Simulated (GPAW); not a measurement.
Set up this calculation in GPAW 26.7.0, as an ASE script.

* Task: relaxation of cell and atoms
* Functional: PBEsol
* Potentials or basis: PAW data sets generated in the run's folder for this functional
* Cutoff: 600 eV
* Basis: pw
* k mesh: 5 × 5 × 5
* Occupations: fermi-dirac, width 0.05 eV
* Spin: collinear spin, ferromagnetic start
* Starting moments: [0.0, 0.0, 0.0, 2.0] μB
* Maxiter: 150
* Optimizer: BFGS
* Fmax: 0.02 eV/Å
* Max steps: 60
* Convergence: density=1e-05 forces=0.0001

CoW3:

```
CELL_PARAMETERS angstrom
3.90735 0.00000 0.00000
0.00000 3.90735 0.00000
0.00000 0.00000 3.90735
ATOMIC_POSITIONS crystal
W 0.50000 0.50000 0.00000
W 0.50000 0.00000 0.50000
W 0.00000 0.50000 0.50000
Co 0.00000 0.00000 0.00000
```

The cell comes from a database or a generator and needn't be the stable form of this composition.

These files were run (other wordings do the same):

run.py

```python
from ase import Atoms
from ase.filters import FrechetCellFilter
from ase.io import write
from ase.optimize import BFGS
from gpaw import GPAW, PW, setup_paths

setup_paths.insert(0, '.')

atoms = Atoms(['W', 'W', 'W', 'Co'],
              cell=[[3.907351, 0.0, 0.0],
                    [0.0, 3.907351, 0.0],
                    [0.0, 0.0, 3.907351]],
              scaled_positions=[[0.5, 0.5, 0.0],
                                [0.5, 0.0, 0.5],
                                [0.0, 0.5, 0.5],
                                [0.0, 0.0, 0.0]],
              pbc=True)
atoms.set_initial_magnetic_moments([0.0, 0.0, 0.0, 2.0])

calc = GPAW(mode=PW(600),
            xc='PBEsol',
            kpts={'size': (5, 5, 5), 'gamma': True},
            occupations={'name': 'fermi-dirac', 'width': 0.05},
            nbands=46,
            convergence={'density': 1e-05, 'forces': 0.0001},
            maxiter=150,
            txt='gpaw.txt')
atoms.calc = calc
opt = BFGS(FrechetCellFilter(atoms), trajectory='relax.traj', logfile='-')
done = opt.run(fmax=0.02, steps=60)
calc.write('gs.gpw')
write('result.traj', atoms)
print('Converged:', done)
print('Cell:', atoms.cell.cellpar().round(4))
print('Volume:', round(atoms.get_volume(), 4))
print(atoms.get_scaled_positions().round(5))
```

Potentials or basis: PAW data sets generated in the run's folder for this functional, pw.

The run is started by

```console
$ gpaw-setup -f PBEsol Co W
$ OMP_NUM_THREADS=1 python run.py
```

It gave:

```json
{"Relaxed volume": "14.36 Å³/atom", "Relaxed cell": "a = 3.859 Å, b = 3.859 Å, c = 3.859 Å, α = 90.00°, β = 90.00°, γ = 90.00°", "Space group after relaxing (to 0.05 Å)": "Pm-3m (No. 221)", "Energy gained by relaxing": "16.7 meV/atom", "Ionic steps": "4", "Pressure after relaxing": "0.0 GPa", "Band gap on the k mesh": "none (metal or under the smearing width)", "Net moment": "0.93 μB per cell", "Site moments": "W +0.06; Co +0.70 μB"}
```

Caveat: each step starts from the last one's moments, so a moment once lost doesn't come back; the real-space grid changes only in steps as the cell moves.

It took 3.9 min on 1 thread of Arm Neoverse V1, with other jobs on the host, peak memory 0.25 GiB.
